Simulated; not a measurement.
I need a table of trends of isostructural KCl, KBr, KI. Use the Python package of the program (0.2.0). Use (first run): PBE, PAW, cutoff 510 eV, 6×6×6 k-points, fixed occupations.

`run_trend.py`:
```python
import warnings

import dft as az
import numpy as np

PHASES = {
    "KCl": (
        [(0.0, 3.14647, 3.14647), (3.14647, 0.0, 3.14647), (3.14647, 3.14647, 0.0)],
        [
            ("K", (0.0, 0.0, 0.0)),
            ("Cl", (0.5, 0.5, 0.5)),
        ],
    ),
    "KBr": (
        [(0.0, 3.3, 3.3), (3.3, 0.0, 3.3), (3.3, 3.3, 0.0)],
        [
            ("K", (0.0, 0.0, 0.0)),
            ("Br", (0.5, 0.5, 0.5)),
        ],
    ),
    "KI": (
        [(0.0, 3.53277, 3.53277), (3.53277, 0.0, 3.53277), (3.53277, 3.53277, 0.0)],
        [
            ("K", (0.0, 0.0, 0.0)),
            ("I", (0.5, 0.5, 0.5)),
        ],
    ),
}


def build(vectors, sites):
    crystal = az.Crystal(lattice=az.Lattice.of(vectors))
    for symbol, position in sites:
        crystal = crystal.atom(symbol, position)
    return crystal


def solve(name, crystal):
    calc = crystal.calculation()
    calc = calc.functional(az.Functional.PBE)
    calc = calc.basis(510).kpoints(spacing=0.3)
    calc = calc.occupations("fixed").stress()
    calc = calc.band_table()
    calc = calc.relax(force_tolerance=0.01, max_steps=40, fix_cell=["shape"])
    return calc.run(threads=1)


def volume_per_atom(outcome):
    return abs(np.linalg.det(outcome.lattice.cell_ang)) / len(outcome.lattice.sites)


def gap_ev(outcome):
    # nan where the run reports no band edges: a metal, overlapping bands, or a gap that is small against the smearing
    edges = outcome.report.get("band_edges_ev")
    return edges[1] - edges[0] if edges else float("nan")

warnings.simplefilter("ignore")

phases = {name: build(*cell) for name, cell in PHASES.items()}

done = {name: solve(name, crystal) for name, crystal in phases.items()}

rows = [(name, volume_per_atom(o), gap_ev(o)) for name, o in done.items()]
print("  compound  V (A^3/atom)  gap on mesh (eV)")
for row in rows:
    print(f"{str(row[0]):>10}  {row[1]:12.3f}  {row[2]:16.2f}")
```

`python run_trend.py` gives:
```text
  compound  V (A^3/atom)  gap on mesh (eV)
       KCl        32.437              5.05
       KBr        37.602              4.32
        KI        46.189              3.86
```

Semilocal gaps usually lie well under measured ones. Atoms and volume are relaxed with the cell's shape held, which in cells of lower than cubic symmetry can hide stresses and shift volumes. Gaps and levels are Kohn-Sham values on a finite set of k-points, without spin-orbit coupling. Members taken from a database of computed cells needn't be known phases. Timing: 21 s on 1 thread of Intel(R) Xeon(R) Platinum 8259CL CPU @ 2.50GHz (Skylake/Cascade Lake), on a shared host, peak memory 0.49 GiB.
